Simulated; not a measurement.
# BaTiO3: stress in a strained cell

Aim: deform BaTiO3 (equal xx and yy strain of +1 %) and compute stress, forces and field gradients with LAPW, PAW and all-electron datasets made for the crystal.

Program: an electronic-structure code. Level of theory: DFT PBE, scalar-relativistic. These are calculated values, not measurements.

## (1) Starting point

Symmetry: Amm2, No. 38, orthorhombic system. Conventional cell: a = 3.984 Å, b = 5.674 Å, c = 5.692 Å, α = 90.00°, β = 90.00°, γ = 90.00°. Ba (site symmetry mm2) is surrounded by 12 O at 2.80 to 2.89 Å. Around Ti (site symmetry mm2) lie 6 O at 1.95 to 2.07 Å. O (site symmetry mm2) has 2 Ti at 1.99 Å and 4 Ba at 2.80 to 2.89 Å as nearest neighbours. Around O (site symmetry m) lie 2 Ti at 1.95 to 2.07 Å and 4 Ba at 2.82 to 2.84 Å.

As a file:

```xyz
5
Lattice="3.9841 0.0000 0.0000 0.0000 2.8371 2.8458 0.0000 -2.8371 2.8458" Properties=species:S:1:pos:R:3 pbc="T T T"
Ba    0.0000    0.0000    0.0000
Ti    1.9920    0.0000    2.8908
O     0.0000    0.0000    2.8008
O     1.9920   -1.3936    4.2579
O     1.9920    1.3936    4.2579
```

Atoms are numbered in the order of the input: Ba1, Ti2, O3, O4, O5.

## (2) The deformed structure

Space group Amm2 before, Amm2 after.

## (3) LAPW, all electrons

input.yaml

```yaml
crystal:
  lattice:
    - [4.023941, 0.0, 0.0]
    - [0.0, 2.8654205, 2.8458]
    - [0.0, -2.8654205, 2.8458]
  atoms:
    - { symbol: Ba, position: [0.0, 0.0, 0.0] }
    - { symbol: Ti, position: [0.5, 0.5079, 0.5079] }
    - { symbol: O, position: [0.0, 0.4921, 0.4921] }
    - { symbol: O, position: [0.5, 0.50251, 0.99371] }
    - { symbol: O, position: [0.5, 0.99371, 0.50251] }
kpoints:
  mp_grid: { grid: [8, 8, 8] }
  band_path:
    path:
      - [0.0, 0.0, 0.0]
      - [0.0, 0.5, -0.5]
      - [0.0, 0.503411947, -0.496588053]
      - [0.0, 0.496588053, 0.496588053]
      - [0.0, 0.0, 0.0]
      - [0.5, 0.0, 0.0]
      - [0.5, 0.496588053, 0.496588053]
      - [0.5, 0.503411947, -0.496588053]
      - [0.5, 0.5, -0.5]
    npoints: 5
scf:
  occupations: { method: fermi_dirac, width: 0.05 }
hamiltonian:
  xc: pbe
  pseudopotentials: { kind: all_electron, lapw: { basis_error: 0.001 } }
output:
  forces: true
  stress: true
  eigenvalues: true
```

Started as:

```
dft run input.yaml --threads 2 --pin off --max-ram 6144MiB --backend cpu --events-out ev --progress --plain --runs-dir out
```

The program printed (excerpt; [...] marks lines left out):

```text
LAPW: plane waves up to 10.270 Å⁻¹, error target 1.0e-3 eV per atom; small_component_spin mean_spin; O in spheres of 0.915 Å, 8 of its electrons in bands, Dirac shells []; Ti in spheres of 1.047 Å, 20 of its electrons in bands, Dirac shells []; Ba in spheres of 1.138 Å, 28 of its [...]
Pseudopotentials: kind: all_electron
Pseudopotential: Ba, LAPW, valence charge 28, Koelling and Harmon's equation, gaussian nucleus
Pseudopotential: Ti, LAPW, valence charge 20, Koelling and Harmon's equation, gaussian nucleus
Pseudopotential: O, LAPW, valence charge 8, Koelling and Harmon's equation, gaussian nucleus
Functional definition: PBE
[...]
Crystal: 5 atoms, lattice volume = 65.626 Å³
Basis set: ecut = 401.87304022896586 eV, 1213 PW (Γ), exchange–correlation at level 2
Bands: 44, of which v1, the nominal top of the filled ones, is band 36 counted from 1 (35 counted from 0)
Symmetry: 4 space group operations
Space group: Amm2 (ITA 38), of the structure as read, at distance tolerance 4.0e-5 Å
k-points: 105 of 512 (time reversal used)
[...]
SCF iter   1: F=—  HF=-250765.232271 eV  |F-HF|=—  |Δ(HF+E_count)|=         —  Δρ=1.35e-1  dr2=1.44e1  ethr=2.00e-2  ⟨swp⟩=2.0  Hψ=29905  notcnv=0
[...]
the basis was enlarged: its passes take 4.1 MiB over the memory plan, 2 of 2 planned eigensolver slots
[...]
SCF iter  14: F=-250758.809255 eV  HF=-250758.809255 eV  |F-HF|=1.59e-8  |Δ(HF+E_count)|=   3.28e-8  Δρ=3.46e-6  dr2=1.41e-8  ethr=1.31e-10  ⟨swp⟩=2.0  Hψ=14385  notcnv=0
[...]
NSCF: frozen V_eff on 41 k-points
SCF converged after 14 iterations
Free energy (F): -250758.809255 eV
[...]
E sigma→0 (E₀):  -250758.809255 eV
Fermi energy:    12.824293 eV
[...]
--- Forces (eV/Å), atoms counted from 1 ---
  atom   1  Ba     0.00000000     0.00000000     0.08285030
  atom   2  Ti     0.00000000     0.00000000     0.24566976
  atom   3  O      0.00000000     0.00000000     0.10595249
  atom   4  O     -0.00000000     0.05978589    -0.21724239
  atom   5  O     -0.00000000    -0.05978589    -0.21724239
[...]
--- Stress (GPa, compression-positive) ---
       -1.267785       0.000000       0.000000
        0.000000      -2.161167      -0.000000
        0.000000      -0.000000      -0.535374
  P = ⅓ Tr σ = -1.3214 GPa (-13.214 kbar)
--- Band table (eV; the first three rows and the last of 105) ---
[...]
```

Run time: 3.4 min. Hardware: 2 threads of Arm Neoverse V1, shared host; peak memory 0.98 GiB.


## (4) PAW with frozen cores

input.yaml

```yaml
crystal:
  lattice:
    - [4.023941, 0.0, 0.0]
    - [0.0, 2.8654205, 2.8458]
    - [0.0, -2.8654205, 2.8458]
  atoms:
    - { symbol: Ba, position: [0.0, 0.0, 0.0] }
    - { symbol: Ti, position: [0.5, 0.5079, 0.5079] }
    - { symbol: O, position: [0.0, 0.4921, 0.4921] }
    - { symbol: O, position: [0.5, 0.50251, 0.99371] }
    - { symbol: O, position: [0.5, 0.99371, 0.50251] }
kpoints:
  mp_grid: { grid: [8, 8, 8] }
scf:
  occupations: { method: fermi_dirac, width: 0.05 }
hamiltonian:
  xc: pbe
  pseudopotentials: { kind: paw }
output:
  forces: true
  stress: true
  eigenvalues: true
  efg: { contact_densities: true }
  write_density: true
  write_potential: true
  elf: true
  volumetric_format: npy
```

Started as:

```
dft run input.yaml --threads 2 --pin off --max-ram 6144MiB --backend cpu --events-out ev --progress --plain --runs-dir out
```

The program printed:

```text
Ba: output.efg is read without spin–orbit coupling, which moves field gradients at and beside such atoms by some per cent and up to a factor of two; PAW files take it under magnetization.noncollinear and magnetization.spin_orbit
Engine: dft
Pseudopotentials: kind: paw
Pseudopotential: Ba, paw, valence charge 10, recommended cutoff 420 eV (normal)
Pseudopotential: Ti, paw, valence charge 12, recommended cutoff 420 eV (normal)
Pseudopotential: O, paw, valence charge 6, recommended cutoff 420 eV (normal)
Functional definition: PBE
  parameter kappa = 0.804
  parameter beta = 0.06672455060314922
  exchange = pbe_x(kappa = kappa, mu = beta*pi^2/3)
  correlation = pbe_c(beta = beta)
Crystal: 5 atoms, lattice volume = 65.626 Å³
Basis set: ecut = 420 eV, 1309 PW (Γ), exchange–correlation on 54×54×54 points (8 copies of the dense FFT grid, shifted against one another)
Bands: 25, of which v1, the nominal top of the filled ones, is band 20 counted from 1 (19 counted from 0)
Symmetry: 4 space group operations
Space group: Amm2 (ITA 38), of the structure as read, at distance tolerance 4.0e-5 Å
k-points: 105 of 512 (time reversal used)
Non-local potential: Ba, projectors of the file, l = 0: 3, l = 1: 2, l = 2: 2, l = 3: 2
Non-local potential: Ti, projectors of the file, l = 0: 3, l = 1: 2, l = 2: 3, l = 3: 1
Non-local potential: O, projectors of the file, l = 0: 2, l = 1: 2, l = 2: 1
PAW form: soft (Blöchl's): semilocal exchange-correlation on the pseudo side does not see the compensation charge
PAW one-centre angular grid: Ba, 194 points (default); XC on 64 Gauss nodes
PAW one-centre angular grid: Ti, 590 points (default); XC on 64 Gauss nodes
PAW one-centre angular grid: O, 110 points (default); XC on 64 Gauss nodes
Initial density: superposition of atomic densities (neutral atoms: chi_scale 0, normalization atom), corrected by the library's trained network
Initial wavefunctions: pseudopotential atomic-orbital guess
Functional: x = pbe(κ = 0.804, μ = 0.2195149727645171), c = pbe(β = 0.06672455060314922)
SCF iter   1: F=—  HF=-10159.569749 eV  |F-HF|=—  |Δ(HF+E_count)|=         —  Δρ=1.58e-3  dr2=1.01e-3  ethr=1.77e-3  ⟨swp⟩=6.1  Hψ=13026  notcnv=0
preconditioner: auto → Resta (q_TF=auto, 2.512 Å⁻¹)  ε∞=5.9  [insulator: Δε(μ)=1.803 eV  Ē_g=11.713 eV  σ=0.050 eV  W_gap=1.00  n_scr=18 (ndim 8)  ℏωp=25.9 eV  f_vac=0.000  D(μ)=0.00/eV (n_scr^D=0)  ε∞_Penn≈5.9]
SCF iter   2: F=—  HF=-10159.570017 eV  |F-HF|=—  |Δ(HF+E_count)|=   2.68e-4  Δρ=7.49e-4  dr2=2.40e-4  ethr=2.52e-6  ⟨swp⟩=2.0  Hψ=5227  notcnv=0
SCF iter   3: F=—  HF=-10159.570152 eV  |F-HF|=—  |Δ(HF+E_count)|=   1.34e-4  Δρ=1.14e-4  dr2=1.43e-5  ethr=6.00e-7  ⟨swp⟩=2.7  Hψ=4189  notcnv=0
SCF iter   4: F=—  HF=-10159.569440 eV  |F-HF|=—  |Δ(HF+E_count)|=   7.11e-4  Δρ=4.91e-5  dr2=1.77e-6  ethr=3.58e-8  ⟨swp⟩=2.1  Hψ=4489  notcnv=0
SCF iter   5: F=—  HF=-10159.569440 eV  |F-HF|=—  |Δ(HF+E_count)|=   3.26e-8  Δρ=1.65e-5  dr2=1.23e-7  ethr=4.41e-9  ⟨swp⟩=2.4  Hψ=4492  notcnv=0
SCF iter   6: F=-10159.569440 eV  HF=-10159.569440 eV  |F-HF|=1.74e-9  |Δ(HF+E_count)|=   2.11e-8  Δρ=4.69e-6  dr2=7.61e-9  ethr=2.50e-10  ⟨swp⟩=11.0  Hψ=20365  notcnv=0
SCF 1 converged in 6 iterations: F = -10159.569440 eV  dr2 = 7.61e-9
SCF converged after 6 iterations
Free energy (F): -10159.569440 eV
Harris-Foulkes:  -10159.569440 eV  (|F-HF|=1.74e-9)
Internal energy: -10159.569440 eV  (E = F + TS)
E sigma→0 (E₀):  -10159.569440 eV
Fermi energy:    10.919694 eV
--- Per-component energies (eV) ---
  E_band       = -153.376554
  E_kinetic    = 967.562336
  E_local      = -2124.552790  (includes V_loc(G=0)·N_el)
  E_nonlocal   = 203.316898
  E_hartree    = 827.004918
  E_xc         = -490.850877
  E_vxc        = -545.292020  (∫ρ·V_xc dr)
  E_paw        = -6744.145007  (= ΣΔE_a)
  E_vpaw       = -308.429406  (= ΣTr[D̂ρ^β])
  E_aug_tail   = 0.007394  (compensation charges beyond the density's cutoff)
  E_ewald      = -2797.912312
  E_smearing   = -0.000000  (= −TS)
  E_closure    = 0.000000  (closes the sum)
  Σ components = -10159.569440   (vs F -10159.569440, Δ=0.00e0)
--- Forces (eV/Å), atoms counted from 1 ---
  atom   1  Ba     0.00000000     0.00000000     0.08284903
  atom   2  Ti     0.00000000     0.00000000     0.24578973
  atom   3  O      0.00000000     0.00000000     0.10618597
  atom   4  O     -0.00000000     0.05989828    -0.21741330
  atom   5  O      0.00000000    -0.05989828    -0.21741330
  max |Σ_I F_I| component: 1.86e-6 eV/Å
--- Stress (GPa, compression-positive) ---
       -1.285506       0.000000       0.000000
        0.000000      -2.175303      -0.000000
        0.000000      -0.000000      -0.548207
  P = ⅓ Tr σ = -1.3363 GPa (-13.363 kbar)
--- PAW observables at the nuclei: V_zz in 10²¹ V/m², potentials from the cell's mean, atoms counted from 1 ---
  atom   1  Ba V_zz =    -0.539308   η = 0.4934   by run symmetry: allowed
            electrostatic potential = -9627.447549 V   contact ρ = 2065457.334735 e/Å³
  atom   2  Ti V_zz =    +0.266245   η = 0.3270   by run symmetry: allowed
            electrostatic potential = -2529.597236 V   contact ρ = 56790.663554 e/Å³
  atom   3  O  V_zz =    +2.825311   η = 0.0147   by run symmetry: allowed
            electrostatic potential = -627.672139 V   contact ρ = 2157.467348 e/Å³
  atom   4  O  V_zz =    +2.668634   η = 0.0038   by run symmetry: allowed
            electrostatic potential = -627.662309 V   contact ρ = 2157.510104 e/Å³
  atom   5  O  V_zz =    +2.668634   η = 0.0038   by run symmetry: allowed
            electrostatic potential = -627.662309 V   contact ρ = 2157.510104 e/Å³
--- Band table (eV; the first three rows and the last of 105) ---
  k-point 0: bands = ["-46.6267", "-22.8450", "-22.8387", "-22.8351", "-14.7205", "-6.8110", "-6.1419", "-6.1353", "0.0813", "0.0991", "0.1009", "7.6863", "7.7121", "7.7333", "8.8707", "8.8794", "8.8926", "9.7587", "9.7990", "9.8222", "11.8071", "11.8256", "11.8697", "13.8543", "13.8692"]
  k-point 1: bands = ["-46.6266", "-22.8498", "-22.8404", "-22.8348", "-14.7052", "-6.8154", "-6.1396", "-6.1242", "0.1110", "0.1211", "0.1493", "7.4615", "7.6748", "7.6750", "8.6742", "8.7190", "8.8089", "9.4374", "9.6625", "9.7178", "11.8513", "12.1046", "12.1249", "13.8655", "14.2682"]
  k-point 2: bands = ["-46.6264", "-22.8650", "-22.8406", "-22.8342", "-14.6680", "-6.8672", "-6.1238", "-6.0585", "0.1668", "0.1756", "0.2817", "6.8811", "7.5509", "7.5530", "8.3592", "8.4298", "8.5657", "8.7880", "9.4750", "9.5186", "11.8928", "12.6928", "12.7104", "13.8661", "15.0136"]
  k-point 104: bands = ["-46.6245", "-22.8847", "-22.8792", "-22.8770", "-14.4828", "-5.9438", "-5.9274", "-5.9233", "-0.5825", "-0.5676", "-0.5624", "5.5968", "6.2649", "6.2716", "7.6048", "7.6374", "7.6546", "9.9579", "9.9684", "9.9869", "14.0496", "14.0717", "14.0876", "16.6290", "16.7086"]
```

Wall time 14 s (2 threads of Arm Neoverse V1, shared host); peak memory 0.49 GiB.

This run gives: pressure -1.34 GPa; gap on the k mesh 1.82 eV; largest force 0.246 eV/Å; Vzz Ba1 -0.54 (η = 0.49), Ti2 0.27 (η = 0.33), O3 2.83 (η = 0.01), O4 2.67 (η = 0.00) (10²¹ V/m²).

The fields are shown in the conventional cell of this run's space group, carried over from its grid by interpolation.

Density in a lattice plane of the grid's cell (edges 4.02 and 5.69 Å, at 0.000 of the third edge), which holds Ba and Ti and O.

Values in e/Å³, 12 rows by 8 columns:
```
1.10 1.33 0.52 0.09 0.05 0.09 0.52 1.33
0.92 0.60 0.18 0.09 0.09 0.09 0.18 0.60
0.20 0.14 0.09 0.12 0.16 0.12 0.09 0.14
0.33 0.22 0.13 0.25 0.50 0.25 0.13 0.22
2.93 1.20 0.35 2.58 6.52 2.58 0.35 1.20
7.64 3.18 0.61 5.31 9.86 5.31 0.61 3.18
4.05 1.58 0.36 1.83 4.98 1.83 0.36 1.58
0.48 0.29 0.13 0.18 0.30 0.18 0.13 0.29
0.21 0.15 0.08 0.10 0.12 0.10 0.08 0.15
0.91 0.60 0.18 0.08 0.08 0.08 0.18 0.60
1.10 1.33 0.52 0.09 0.05 0.09 0.52 1.33
0.19 1.16 0.76 0.11 0.04 0.11 0.76 1.16
```
Columns run along the first of these edges and rows up along the second, over one cell in 8 and 12 even steps from the bottom left corner. Atoms in the plane (fractional): Ba at (0.00, 0.00), Ti at (0.50, 0.51), O at (0.00, 0.49).

ELF in the same plane.

Ten even steps from ' ' (0.00) to '@' (0.87):
```
  ::##@@@@++..      ..++@@@@##::
##%%@@@@%%--          --%%@@@@%%
@@@@@@##--..          ..--##@@@@
%%##++::                  ::++##
......                      ....
......                      ....
####++--    ..------..    --++##
@@@@%%++....++######++....++%%@@
##%%@@##..==##==::==##==..##@@%%
::++%%##::==**::  ::**==::##%%++
++##@@##::--**++==++**--::##@@##
@@@@@@**::..==**##**==..::**@@@@
%%%%**==..  ..::::::..  ..==**%%
--::::..                  ..::::
......                      ....
####++::                  ::++##
@@@@@@##==..          ..==##@@@@
##%%@@@@%%--          --%%@@@@%%
  ::##@@@@++..      ..++@@@@##::
    ++@@@@**..      ..**@@@@++  
```
Columns run along the first of these edges and rows up along the second, over one cell in 16 and 20 even steps from the bottom left corner. Atoms in the plane (fractional): Ba at (0.00, 0.00), Ti at (0.50, 0.51), O at (0.00, 0.49).

Both are smooth fields of the valence electrons: close to the nuclei they are not physical.

Outside the cores ELF peaks at 0.83 in the shell around O, 0.6 Å from O.

(Part 1 of 2 ends here.)
